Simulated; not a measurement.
**CH5GaSn: reading failed and doubtful runs**

Aim: try 3 inputs for CH5GaSn as typed, read how each ends, and find what has to change.

The runs use an electronic-structure code, Gaussian basis; the settings change from run to run.

### 1 The geometry

The geometry comes from an earlier relaxation with PBE0-D4 in a triple-zeta def2 set; it is a stationary point, not always the lowest conformer. Sn takes a core potential in def2 sets; no spin-orbit term is included.

8 atoms, charge 0, spin multiplicity 1.

Atoms are counted from 1 here; the program's logs count them from 0.

Bond lengths: C1–Ga2 2.030 Å, C1–Sn3 2.142 Å, C1–H4 1.098 Å, C1–H5 1.098 Å, Sn3–H6 1.713 Å, Sn3–H7 1.712 Å, Sn3–H8 1.711 Å. Angles: Ga2–C1–Sn3 116.1°, Ga2–C1–H4 109.5°, Ga2–C1–H5 109.9°, Sn3–C1–H4 106.8°, Sn3–C1–H5 106.8°, H4–C1–H5 107.4°, C1–Sn3–H6 109.8°, C1–Sn3–H7 109.8°, C1–Sn3–H8 112.2°, H6–Sn3–H7 108.1°, H6–Sn3–H8 108.3°, H7–Sn3–H8 108.6°.

### 2 Try 1

The input, in.yaml:

```yaml
crystal:
  periodic: [false, false, false]
  atoms:
    - {symbol: C, position_ang: [-1.190720, 1.383329, -1.604359]}
    - {symbol: Ga, position_ang: [0.195259, 5.625041, -1.414053]}
    - {symbol: Sn, position_ang: [0.940617, -1.624358, 1.330466]}
    - {symbol: H, position_ang: [-3.553159, 1.283934, -1.110574]}
    - {symbol: H, position_ang: [-0.884364, 0.517130, -3.837809]}
    - {symbol: H, position_ang: [0.653889, -0.369494, 4.872972]}
    - {symbol: H, position_ang: [4.600068, -1.867130, 0.469216]}
    - {symbol: H, position_ang: [-0.558970, -5.074072, 1.171382]}
basis:
  gaussian: {orbitals: def2-mTZVP}
hamiltonian: {xc: {name: PBE-QIDH}, pseudopotentials: {relativity: scalar}}
scf: {lower_state_search: off}
output: {forces: true}
```

Launch:

```sh
$ dft run in.yaml --threads 2 --pin off --events-out ev --progress --plain --max-ram 4352MiB
```

What it wrote:

```text
Functional definition: PBE-QIDH
  name "PBE-QIDH"
  cite "Brémond, Sancho-García, Pérez-Jiménez & Adamo, J. Chem. Phys. 141, 031101 (2014) doi:10.1063/1.4890314"
  cite "Perdew, Burke & Ernzerhof, Phys. Rev. Lett. 77, 3865 (1996) doi:10.1103/PhysRevLett.77.3865"
  parameter a = 3^(-1/3)
  parameter c = 1/3
  exchange = (1 - a)*pbe_x + a*exact_x
  correlation = (1 - c)*pbe_c + c*(mp2_os + mp2_ss)
these checks for a lower state are left out or cut short: starts, cluster_reference, orbital_swaps, neighbouring_geometries, increment
1117 factors; integrals over basis functions are off by at most 2.8e-4 eV
mean field evaluation 1: about -59668.6326 eV, gradient 3.4e1 eV
mean field evaluation 2: about -59668.6461 eV, gradient 3.4e1 eV
mean field evaluation 4: about -59636.6761 eV, gradient 7.4e1 eV
mean field evaluation 8: about -59678.8911 eV, gradient 3.4e0 eV
mean field evaluation 16: about -59678.9999 eV, gradient 1.0e-1 eV
mean field evaluation 32: about -59679.0010 eV, gradient 7.7e-4 eV
mean field -59679.00102581 eV, -2193.1628358186 hartree, gradient 6.7e-6 eV, S^2 0.000000; 0 other end points of the search recorded, 0 dependent functions left out; unrestricted orbitals would lower it
14 core orbitals not correlated: weight in the atoms' cores, before any rotation towards them, 1.000 or more for the frozen orbitals, at most 0.000 for the correlated occupied ones
reference -59679.00105029 eV, -2193.1628367185 hartree; 18, 18 occupied and 74, 74 virtual orbitals, 1117 factors
second order -20.24335132 eV of doubles, -0.00000000 eV of singles
the calculation of the forces begins
Total energy: -59685.74883407 eV, -2193.4108131983 hartree
Relativity: scalar
Atom 0 at    -1.190720     1.383329    -1.604359 Å, force    -1.094409    -0.509496    -0.926130 eV/Å
Atom 1 at     0.195259     5.625041    -1.414053 Å, force    -0.203975    -0.459296    -0.073320 eV/Å
Atom 2 at     0.940617    -1.624358     1.330466 Å, force     0.196104    -0.402272     0.298999 eV/Å
Atom 3 at    -3.553159     1.283934    -1.110574 Å, force     1.867803     0.076581    -0.553398 eV/Å
Atom 4 at    -0.884364     0.517130    -3.837809 Å, force    -0.400300     0.728923     1.765289 eV/Å
Atom 5 at     0.653889    -0.369494     4.872972 Å, force     0.066168    -0.267358    -0.754385 eV/Å
Atom 6 at     4.600068    -1.867130     0.469216 Å, force    -0.787926     0.051841     0.192228 eV/Å
Atom 7 at    -0.558970    -5.074072     1.171382 Å, force     0.356535     0.781078     0.050715 eV/Å
Dipole moment:     0.716914     2.985962    -0.125446 e Å
Checks for a lower state left out: starts, cluster_reference, orbital_swaps, neighbouring_geometries, increment
```

It took 17 s on 2 threads of Arm Neoverse N1, shared host.

What is wrong: The run converged, but a converged run isn't a right one. The geometry is stretched to more than twice its size. The shortest distance is 2.42 Å (C1–H5), against 1.10 Å in the relaxed molecule. Its energy is no property of the relaxed molecule. Fix: use the relaxed coordinates.

### 3 Try 2

The input, in.yaml:

```yaml
crystal:
  periodic: [true, true, true]
  atoms:
    - {symbol: C, position_ang: [-0.541236, 0.628786, -0.729254]}
    - {symbol: Ga, position_ang: [0.088754, 2.556837, -0.642752]}
    - {symbol: Sn, position_ang: [0.427553, -0.738345, 0.604757]}
    - {symbol: H, position_ang: [-1.615072, 0.583606, -0.504807]}
    - {symbol: H, position_ang: [-0.401983, 0.235059, -1.744459]}
    - {symbol: H, position_ang: [0.297222, -0.167952, 2.214987]}
    - {symbol: H, position_ang: [2.090940, -0.848695, 0.213280]}
    - {symbol: H, position_ang: [-0.254077, -2.306397, 0.532446]}
basis:
  gaussian: {orbitals: ANO-RCC-VTZP, nuclear_model: gaussian}
hamiltonian: {xc: {name: PBE-QIDH}}
scf: {lower_state_search: light}
output: {forces: true}
```

The command is unchanged.

What it wrote:

```text
Error: YAML parse error: error: line 2 column 3: crystal: missing field `lattice` (a structure is typed as `lattice` and `atoms`, a molecule's as `atoms` in Å alone, or read from a run's directory, `checkpoint`)
 --> <input>:2:3
  |
1 | crystal:
2 |   periodic: [true, true, true]
  |   ^ crystal: missing field `lattice` (a structure is typed as `lattice` and `atoms`, a molecule's as `atoms` in Å alone, or read from a run's directory, `checkpoint`)
3 |   atoms:
4 |     - {symbol: C, position_ang: [-0.541236, 0.628786, -0.729254]}
  |
```

Run time: 0.05 s. Hardware: 2 threads of Arm Neoverse N1, shared host.

What is wrong: The program refused the input. The molecule is marked periodic without a cell. Cure: set periodic to false, or give a lattice.

### 4 Try 3

The input, in.yaml:

```yaml
crystal:
  periodic: [false, false, false]
  atoms:
    - {symbol: C, position_ang: [-0.745885, 0.568670, -0.970875]}
    - {symbol: Ga, position_ang: [0.240739, 2.714794, -0.577714]}
    - {symbol: Sn, position_ang: [0.462268, -0.640954, 0.584693]}
    - {symbol: H, position_ang: [-1.620505, 0.710650, -0.606182]}
    - {symbol: H, position_ang: [-0.227368, 0.167653, -1.785977]}
    - {symbol: H, position_ang: [0.452896, -0.003032, 2.150144]}
    - {symbol: H, position_ang: [1.931197, -0.882929, 0.280329]}
    - {symbol: H, position_ang: [-0.255467, -2.230563, 0.428930]}
basis:
  gaussian: {orbitals: def2-TZVPP, point_charges: [{charge: 0.50, position_ang: [5.506, 0.052, -0.682]}]}
hamiltonian: {xc: {name: r2SCANh}, dispersion: d3bjatm}
scf: {lower_state_search: full}
relax: {f_tol: 0.0001, max_steps: 1}
```

The command is unchanged.

What it wrote:

```text
Functional definition: r2SCANh
  name "r2SCANh"
  cite "Bursch, Neugebauer, Ehlert & Grimme, J. Chem. Phys. 156, 134105 (2022) doi:10.1063/5.0086040"
  cite "Furness, Kaplan, Ning, Perdew & Sun, J. Phys. Chem. Lett. 11, 8208 (2020) doi:10.1021/acs.jpclett.0c02405"
  cite "Furness, Kaplan, Ning, Perdew & Sun, J. Phys. Chem. Lett. 11, 9248 (2020) doi:10.1021/acs.jpclett.0c03077"
  parent r2scan
  parameter a = 0.1
  parameter k0 = 0.174
  parameter k1 = 0.065
  parameter a1 = 4.9479
  exchange = (1 - a)*r2scan_x(k0 = k0, k1 = k1, a1 = a1) + a*exact_x
  correlation = r2scan_c
1269 factors; their error is unknown
mean field evaluation 1: about -59313.1433 eV, gradient 7.1e1 eV
mean field evaluation 2: about -59248.2929 eV, gradient 1.3e2 eV
mean field evaluation 4: about -59325.4294 eV, gradient 1.3e1 eV
mean field evaluation 8: about -59325.7531 eV, gradient 9.2e-2 eV
mean field evaluation 16: about -59325.8467 eV, gradient 4.1e-5 eV
mean field -59325.84673339 eV, -2180.1846549490 hartree, gradient 4.1e-5 eV, S^2 0.000000; 0 other end points of the search recorded, 0 dependent functions left out
the calculation of the forces begins
reference -59325.84674765 eV, -2180.1846554728 hartree; 32, 32 occupied and 167, 167 virtual orbitals, 1269 factors
relax step   1: F+E_penalty+E_count = -59325.90305220 eV  Δ(F+E_penalty+E_count) = +0.000e0 eV  max|allowed force component| = 8.502e0 eV/Å  Δτ_max = 0.0000 Å  (42 SCF iters, accepted)
Error: geometry relaxation did not converge after 1 steps: max|allowed force component| = 8.50e0 eV/Å (threshold 1.0e-4). Raise `relax.max_steps` over both its present limit and 1, loosen `relax.f_tol`, or start from a geometry closer to equilibrium. Where this run's directory can be resumed (`checkpoint.write`), a resume goes on for up to `relax.max_steps` more
```

It took 18 s on 2 threads of Arm Neoverse N1, shared host; peak memory 0.71 GiB.

Diagnosis: It stopped unconverged. The relaxation is allowed too few steps for its threshold. The start was also shaken off the relaxed geometry, so there is far to go. Cure: raise relax.max_steps, and remove the point charge.

### 5 How the tries ended

```csv
try,level,ended,cause,time
1,PBE-QIDH/def2-mTZVP,converged,the geometry is stretched to more than twice its size,17 s
2,PBE-QIDH/ANO-RCC-VTZP,refused,the molecule is marked periodic without a cell,0.05 s
3,r2SCANh/def2-TZVPP,not converged,the relaxation is allowed too few steps for its threshold,18 s
```

In words: 1 converged, 1 refused, 1 not converged. A refusal costs next to no computing time. The dangerous case is the input that converges on a wrong geometry, charge, spin, basis or grid: often only a look at the input shows it.
